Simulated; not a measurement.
## RuW under changes of volume

One of the cells (14.791 Å³/atom); the others are scaled copies at fixed shape and fractional positions:

```xyz
2
Lattice="2.7668 0.0000 0.0000 -1.3834 2.3961 0.0000 0.0000 0.0000 4.4622" Properties=species:S:1:pos:R:3 pbc="T T T"
W     1.3834    0.7987    0.0000
Ru    0.0000    0.0000    2.2311
```

The cell comes from a database or a generator and needn't be the stable form of this composition.

| Item | Value |
| --- | --- |
| Program | unnamed code |
| Functional | LDA |
| Potentials or basis | built-in PAW |
| Cutoff | 420 eV (not typed: the program's choice for these potentials) |
| k mesh | 11 × 11 × 6 |
| Occupations | fermi-dirac, width 0.05 eV |
| Spin | no spin polarisation |

| volume (Å³/atom) | energy over the lowest point (meV/atom) | pressure (GPa) |
| --- | --- | --- |
| 13.904 | 10.21 | 9.4 |
| 14.200 | 0.00 | 1.7 |
| 14.496 | 3.26 | -5.1 |
| 14.791 | 18.54 | -11.3 |
| 15.087 | 44.57 | -16.8 |
| 15.383 | 80.18 | -21.7 |
| 15.679 | ? | ? |

Problem. What does the run at 15.679 Å³/atom give?

Solution. Energy over the lowest point 124.33 meV/atom; pressure -26.0 GPa.

Worked out: A Birch-Murnaghan fit of order 3 (a polynomial in V^(-2/3)) to the other rows has its minimum at 14.27 Å³/atom with B0 = V·E''(V) = 343 GPa and B' = 4.5 at fixed shape and positions, which overstates the stiffness. It gives 124.34 meV/atom at 15.679 Å³/atom, against the run's 124.33, and -dE/dV = -26.0 GPa, against -26.0.

Energies are extrapolated to zero smearing.

Caveats: the PAW data sets come from PBE, with cores solved anew for the run's functional, which leaves a small shift of forces and pressure.

Cost: 7 timed runs behind this (LDA single point; inputs of 2 atoms) took 1.6 to 3.2 s of wall time each (median 1.7 s), on 2 threads of Intel Xeon at 2.7 GHz. Launch command: `dft run input.yaml --threads 2 --pin off --max-ram 5632MiB --backend cpu --events-out ev --progress --plain --runs-dir out`. The hosts were shared, and the program was a development build.
